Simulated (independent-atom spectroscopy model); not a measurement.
**CaCr2F10: spectra and optical constants from atomic data**

Aim: from the formula and density of CaCr2F10, work out its X-ray refractive index and its fluorescence spectrum.

Program: independent-atom spectroscopy model, version 2. Model: independent atoms, textbook formulas over atomic cross sections; no chemical shifts or fine structure; level and line energies, yields and scattering factors come from tables. All values are calculated, but those marked as tabulated.

## Step 1: What is given

| Property | Result |
| --- | --- |
| formula | CaCr2F10 |
| density | 2.899 g/cm³ (from a DFT-relaxed cell) |
| molar mass | 334.05 g/mol |
| atoms per volume | 67.9 per nm³ |

```
element  atoms (%)  mass (%)
     Ca        7.7      12.0
     Cr       15.4      31.1
      F       76.9      56.9
```

## Step 2: δ and β against photon energy

Model: refractive index n = 1 - delta + i beta from Henke atomic scattering factors, independent atoms (rough under about 100 eV); 1/e length of the intensity, critical angle sqrt(2 delta) where beta is under 0.3 delta.

The inputs of this calculation:

```json
{
  "elements": ["Ca", "Cr", "F"],
  "counts": [1, 2, 10],
  "density": 2.899,
  "photon_energy": [88.3, 91.84, 277.0, 392.4, 6403.8, 9251.7, 17479.3, 23700.0]
}
```

Units: density in g/cm³, photon_energy in eV.

## Step 3: X-ray fluorescence of a thick sample

Model: primary fluorescence of a thick sample under monochromatic X-rays (Sherman equation, cascade cross sections of xraylib); no secondary enhancement or detector response; lines over 1 keV and 0.3 percent, close pairs merged; depth is the 1/e depth of the way in and out.

The inputs of this calculation:

```json
{
  "elements": ["Ca", "Cr", "F"],
  "counts": [1, 2, 10],
  "density": 2.899,
  "photon_energy": 30.0,
  "incidence_angle": 45,
  "take_off_angle": 45
}
```

Units: density in g/cm³, photon_energy in keV, incidence_angle in degrees, take_off_angle in degrees.

Before running it: what results should come out? Wanted: strongest fluorescence line; depth of that line.

**Answer**, as computed:

| quantity | value |
| --- | --- |
| δ, β at 23700 eV | 1.02e-06, 5.92e-09 |
| 1/e length at 23700 eV | 703 μm |
| critical angle there | 0.0817° |
| strongest fluorescence line | Cr Kα1+2, 5.412 keV |
| depth of that line | 20.7 μm |

The 1/e length at 23700 eV is 17000 times that at 88.30 eV. In the fluorescence the strongest is Cr Kα1+2 at 5.412 keV; Cr gives 92 % of the summed signal with 15 % of the atoms. F shows nothing within the model's range and threshold. These are estimates from free-atom data; close to edges a real sample differs.
